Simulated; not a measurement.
# TiFe (Pm-3m): the equilibrium volume

Aim: the volume at which the pressure of TiFe (Pm-3m) vanishes.

Program: an electronic-structure code. Level of theory: DFT PBE, scalar-relativistic, plane waves, PAW. These are calculated values, not measurements.

3 further runs of the same task are left out: 1 for a known fault of the program, 2 that didn't finish.

**1. Starting point**

It takes space group Pm-3m (No. 221, cubic). The conventional cell has a = 2.986 Å, b = 2.986 Å, c = 2.986 Å, α = 90.00°, β = 90.00°, γ = 90.00°. Around Ti (site symmetry m-3m) lie 8 Fe at 2.59 Å. Fe (site symmetry m-3m) is surrounded by 8 Ti at 2.59 Å.

As a file:

```cif
data_structure
_symmetry_space_group_name_H-M 'P 1'
_symmetry_Int_Tables_number 1
_cell_length_a 2.9859
_cell_length_b 2.9859
_cell_length_c 2.9859
_cell_angle_alpha 90.000
_cell_angle_beta 90.000
_cell_angle_gamma 90.000
_cell_volume 26.62
loop_
_atom_site_label
_atom_site_type_symbol
_atom_site_fract_x
_atom_site_fract_y
_atom_site_fract_z
_atom_site_occupancy
Ti1 Ti 0.50000 0.50000 0.50000 1
Fe1 Fe 0.00000 0.00000 0.00000 1
```

Starting moments: Fe 2.50 μB.

**2. The first run**

input.yaml

```yaml
crystal:
  lattice:
    - [2.9858871158, 0.0, 0.0]
    - [0.0, 2.9858871158, 0.0]
    - [0.0, 0.0, 2.9858871158]
  atoms:
    - { symbol: Ti, position: [0.5, 0.5, 0.5] }
    - { symbol: Fe, position: [0.0, 0.0, 0.0], spin: 2.5 }
basis:
  ecutwfc: 420
  ecutrho_ratio: 4
kpoints:
  mp_grid: { grid: [12, 12, 12] }
hamiltonian:
  xc: pbe
scf:
  occupations: { method: gaussian, width: 0.05 }
output:
  forces: true
  stress: true
  eigenvalues: true
  populations: true
magnetization:
  spin_polarized: true
```

Launch:

```
> dft run input.yaml --threads 4 --pin off --max-ram 7168MiB --backend cpu --events-out ev --progress --plain --runs-dir out
```

Output (excerpt; [...] marks lines left out):

```text
Warning: RAYON_NUM_THREADS=4 ignored (pool sized by the plan → 4); use --threads N
[...]
Pseudopotentials: kind: paw
Pseudopotential: Ti, paw, valence charge 12, recommended cutoff 420 eV (normal), Ti.paw
Pseudopotential: Fe, paw, valence charge 16, recommended cutoff 420 eV (normal), Fe.paw
Functional definition: PBE
[...]
Crystal: 2 atoms, lattice volume = 26.621 Å³
Basis set: ecut = 420 eV, 485 PW (Γ), exchange–correlation on 40×40×40 points (8 copies of the dense FFT grid, shifted against one another)
Bands: 20, of which v1, the nominal top of the filled ones, is band 14 counted from 1 (13 counted from 0)
Symmetry: 48 space group operations
Space group: Pm-3m (ITA 221), of the structure as read, at distance tolerance 3.0e-5 Å
Magnetic group: BNS 221.92 (UNI 1594), of the structure as read, at distance tolerance 3.0e-5 Å
k-points: 84 of 1728
[...]
Starting moments: Σ|m| = 2.5 μB on 1 of 2 sites
[...]
SCF iter   1: F=—  HF=-6981.911454 eV  |F-HF|=—  |Δ(HF+E_count)|=         —  Δρ=2.12e-1 (↑2.12e-1 ↓1.20e-1)  dr2=2.51e0  dr2_m=6.31e0  M=0.032 μB ∫|m|=0.465 μB  β_m=0.30  ethr=3.10e-3  ⟨swp⟩=3.7  Hψ=12640  notcnv=0
[...]
SCF iter  14: F=-6980.994462 eV  HF=-6980.994462 eV  |F-HF|=1.83e-9  |Δ(HF+E_count)|=  3.13e-10  Δρ=1.41e-6 (↑1.41e-6 ↓1.25e-6)  dr2=1.92e-9  dr2_m=2.09e-12  M=0.000 μB ∫|m|=0.000 μB  ethr=1.07e-11  ⟨swp⟩=5.8  Hψ=10663  notcnv=0
[...]
WARN: the starting moments were not kept: the SCF closed with an absolute magnetisation of 6.4e-6 μB, where they sum to 2.5 μB in size (1 site). That is at most 0.1 of that sum. Measured as dr2_m measures the in/out step, that magnetisation stands 2.0e-11 eV from none, at or under the [...]
SCF converged after 14 iterations
Magnetization: 0.0000 μB (14.0000 up, 14.0000 down)
Absolute magnetization: 0.0000 μB (∫|ρ↑−ρ↓|, with the PAW one-centre terms)
Spin contamination: 0.0000 ħ² per cell (⟨S²⟩ above its minimum at these occupations)
Per-site moments (μB) at R_I (Å): [(2.352640806425004e-6, 1.0666648142351223), (-3.099605650129395e-6, 1.0666648142351223)]
Free energy (F): -6980.994462 eV
[...]
E sigma→0 (E₀):  -6980.994348 eV
Entropy (-TS):   -0.000227 eV (-0.114 meV/atom)
Fermi energy:    16.787091 eV
[...]
--- Forces (eV/Å), atoms counted from 1 ---
  atom   1  Ti     0.00000000    -0.00000000    -0.00000000
  atom   2  Fe    -0.00000000    -0.00000000     0.00000000
[...]
--- Stress (GPa, compression-positive) ---
       -5.772247       0.000000       0.000000
        0.000000      -5.772247       0.000000
        0.000000       0.000000      -5.772247
  P = ⅓ Tr σ = -5.7722 GPa (-57.722 kbar)
--- Band table (eV; the first three rows and the last of 168) ---
  k-point 0 ↑: bands = ["-70.0288", "-40.0831", "-36.0846", "-36.0846", "-36.0846", "-16.1920", "-16.1920", "-16.1920", "9.4498", "13.2531", "13.2531", "15.8519", "15.8519", "15.8519", "18.0686", "18.0686", "19.8856", "19.8856", "19.8856", "26.1680"]
[...]
--- Löwdin populations: 2 sites ---
  site symbol       q [e]    m [muB]
     0     Ti     11.7209     0.0000
     1     Fe     15.9483    -0.0000
  spilling = 0.011815 (of n_electrons = 28.000000)
```

Run time: 2.6 s. Hardware: 4 threads of Arm Neoverse V2, shared host; peak memory 0.4 GiB.

In short: volume 13.310 Å³/atom, pressure -5.77 GPa, a metal on this mesh, no moment left.

**3. Next volume: 12.798 Å³/atom**

input.yaml

```yaml
crystal:
  lattice:
    - [2.947084425, 0.0, 0.0]
    - [0.0, 2.947084425, 0.0]
    - [0.0, 0.0, 2.947084425]
  atoms:
    - { symbol: Ti, position: [0.5, 0.5, 0.5] }
    - { symbol: Fe, position: [0.0, 0.0, 0.0], spin: 0.05 }
basis:
  ecutwfc: 420
  ecutrho_ratio: 4
kpoints:
  mp_grid: { grid: [12, 12, 12] }
hamiltonian:
  xc: pbe
scf:
  occupations: { method: gaussian, width: 0.05 }
output:
  forces: true
  stress: true
  eigenvalues: true
  populations: true
magnetization:
  spin_polarized: true
```

Launch:

```
> dft run input.yaml --threads 4 --pin off --max-ram 7168MiB --backend cpu --events-out ev --progress --plain --runs-dir out
```

Output (excerpt; [...] marks lines left out):

```text
Warning: RAYON_NUM_THREADS=4 ignored (pool sized by the plan → 4); use --threads N
[...]
Pseudopotentials: kind: paw
Pseudopotential: Ti, paw, valence charge 12, recommended cutoff 420 eV (normal), Ti.paw
Pseudopotential: Fe, paw, valence charge 16, recommended cutoff 420 eV (normal), Fe.paw
Functional definition: PBE
[...]
Crystal: 2 atoms, lattice volume = 25.596 Å³
Basis set: ecut = 420 eV, 485 PW (Γ), exchange–correlation on 40×40×40 points (8 copies of the dense FFT grid, shifted against one another)
Bands: 19, of which v1, the nominal top of the filled ones, is band 14 counted from 1 (13 counted from 0)
Symmetry: 48 space group operations
Space group: Pm-3m (ITA 221), of the structure as read, at distance tolerance 2.9e-5 Å
Magnetic group: BNS 221.92 (UNI 1594), of the structure as read, at distance tolerance 2.9e-5 Å
k-points: 84 of 1728
[...]
Starting moments: Σ|m| = 0.05 μB on 1 of 2 sites
[...]
WARN: the starting moments were not kept: the SCF closed with an absolute magnetisation of 3.2e-6 μB, where they sum to 0.05 μB in size (1 site). That is at most 0.1 of that sum. Measured as dr2_m measures the in/out step, that magnetisation stands 5.5e-12 eV from none, at or under the [...]
Spin contamination: 0.0000 ħ² per cell (⟨S²⟩ above its minimum at these occupations)
Per-site moments (μB) at R_I (Å): [(1.060518823796073e-6, 1.0528031163983251), (-1.5719818452520197e-6, 1.0528031163983251)]
Free energy (F): -6981.009076 eV
[...]
E sigma→0 (E₀):  -6981.008950 eV
Entropy (-TS):   -0.000252 eV (-0.126 meV/atom)
Fermi energy:    17.577640 eV
[...]
--- Forces (eV/Å), atoms counted from 1 ---
  atom   1  Ti     0.00000000    -0.00000000    -0.00000000
  atom   2  Fe    -0.00000000    -0.00000000     0.00000000
[...]
--- Stress (GPa, compression-positive) ---
        1.454863      -0.000000       0.000000
        0.000000       1.454863       0.000000
        0.000000       0.000000       1.454863
  P = ⅓ Tr σ = 1.4549 GPa (14.549 kbar)
--- Band table (eV; the first three rows and the last of 168) ---
  k-point 0 ↑: bands = ["-69.2696", "-39.2168", "-35.3267", "-35.3267", "-35.3267", "-15.3157", "-15.3157", "-15.3157", "10.1081", "13.8370", "13.8370", "16.5895", "16.5895", "16.5895", "18.9147", "18.9147", "20.8332", "20.8332", "20.8332"]
[...]
--- Löwdin populations: 2 sites ---
  site symbol       q [e]    m [muB]
     0     Ti     11.7302     0.0000
     1     Fe     15.9499    -0.0000
  spilling = 0.011426 (of n_electrons = 28.000000)
```

Wall time 2.3 s (4 threads of Arm Neoverse V2, shared host); peak memory 0.4 GiB.

In short: volume 12.798 Å³/atom, pressure 1.45 GPa, no gap, no moment left.

**4. Volume 12.893 Å³/atom**

input.yaml: that of step 3 with these lines changed.

```diff
@@ -2,5 +2,5 @@
   lattice:
-    - [2.947084425, 0.0, 0.0]
-    - [0.0, 2.947084425, 0.0]
-    - [0.0, 0.0, 2.947084425]
+    - [2.9543254721, 0.0, 0.0]
+    - [0.0, 2.9543254721, 0.0]
+    - [0.0, 0.0, 2.9543254721]
   atoms:
```

Launch:

```
> dft run input.yaml --threads 4 --pin off --max-ram 7168MiB --backend cpu --events-out ev --progress --plain --runs-dir out
```

Output (excerpt; [...] marks lines left out):

```text
Warning: RAYON_NUM_THREADS=4 ignored (pool sized by the plan → 4); use --threads N
[...]
Pseudopotentials: kind: paw
Pseudopotential: Ti, paw, valence charge 12, recommended cutoff 420 eV (normal), Ti.paw
Pseudopotential: Fe, paw, valence charge 16, recommended cutoff 420 eV (normal), Fe.paw
Functional definition: PBE
[...]
Crystal: 2 atoms, lattice volume = 25.785 Å³
Basis set: ecut = 420 eV, 485 PW (Γ), exchange–correlation on 40×40×40 points (8 copies of the dense FFT grid, shifted against one another)
Bands: 19, of which v1, the nominal top of the filled ones, is band 14 counted from 1 (13 counted from 0)
Symmetry: 48 space group operations
Space group: Pm-3m (ITA 221), of the structure as read, at distance tolerance 3.0e-5 Å
Magnetic group: BNS 221.92 (UNI 1594), of the structure as read, at distance tolerance 3.0e-5 Å
k-points: 84 of 1728
[...]
Starting moments: Σ|m| = 0.05 μB on 1 of 2 sites
[...]
WARN: the starting moments were not kept: the SCF closed with an absolute magnetisation of 4.8e-6 μB, where they sum to 0.05 μB in size (1 site). That is at most 0.1 of that sum. Measured as dr2_m measures the in/out step, that magnetisation stands 1.2e-11 eV from none, at or under the [...]
Spin contamination: 0.0000 ħ² per cell (⟨S²⟩ above its minimum at these occupations)
Per-site moments (μB) at R_I (Å): [(-1.5539466634059848e-6, 1.0553898753279976), (2.3500959659948095e-6, 1.0553898753279976)]
Free energy (F): -6981.009935 eV
[...]
E sigma→0 (E₀):  -6981.009814 eV
Entropy (-TS):   -0.000242 eV (-0.121 meV/atom)
Fermi energy:    17.425236 eV
[...]
--- Forces (eV/Å), atoms counted from 1 ---
  atom   1  Ti     0.00000000    -0.00000000    -0.00000000
  atom   2  Fe    -0.00000000     0.00000000     0.00000000
[...]
--- Stress (GPa, compression-positive) ---
        0.006419      -0.000000       0.000000
        0.000000       0.006419       0.000000
        0.000000       0.000000       0.006419
  P = ⅓ Tr σ = 0.0064 GPa (0.064 kbar)
--- Band table (eV; the first three rows and the last of 168) ---
  k-point 0 ↑: bands = ["-69.4141", "-39.3814", "-35.4709", "-35.4709", "-35.4709", "-15.4823", "-15.4823", "-15.4823", "9.9821", "13.7262", "13.7262", "16.4492", "16.4492", "16.4492", "18.7537", "18.7537", "20.6529", "20.6529", "20.6529"]
[...]
--- Löwdin populations: 2 sites ---
  site symbol       q [e]    m [muB]
     0     Ti     11.7284    -0.0000
     1     Fe     15.9496     0.0000
  spilling = 0.011501 (of n_electrons = 28.000000)
```

Run time: 2.3 s. Hardware: 4 threads of Arm Neoverse V2, shared host; peak memory 0.39 GiB.

Read off: volume 12.893 Å³/atom, pressure 0.01 GPa, metallic, no moment left.

**5. The volume search in one table**

| step | level | mesh | relaxed | volume (Å³/atom) | pressure (GPa) |
| --- | --- | --- | --- | --- | --- |
| 2 | PBE | 12×12×12 | nothing | 13.310 | -5.77 |
| 3 | PBE | 12×12×12 | nothing | 12.798 | 1.45 |
| 4 | PBE | 12×12×12 | nothing | 12.893 | 0.01 |

The cell before and after:

| cell as typed | before | after | change |
| --- | --- | --- | --- |
| a (Å) | 2.986 | 2.954 | -1.1 % |
| b (Å) | 2.986 | 2.954 | -1.1 % |
| c (Å) | 2.986 | 2.954 | -1.1 % |
| volume (Å³/atom) | 13.310 | 12.893 | -3.1 % |
| shortest distance (Å) | 2.586 | 2.559 | -1.1 % |
| space group | Pm-3m | Pm-3m | same |

**6. Outcome**

| quantity | value |
| --- | --- |
| volume | 12.893 Å³/atom |
| pressure | 0.01 GPa |
| conventional cell | a = 2.954 Å, b = 2.954 Å, c = 2.954 Å, α = 90.00°, β = 90.00°, γ = 90.00° |
| gap on the mesh | none (metal) |

In words: From the first run shown, the volume went from 13.31 to 12.89 Å³/atom (-3.1 %) in 3 runs, where the pressure is zero within 0.01 GPa. A run loses the moments it was seeded with; other starts can end magnetic.
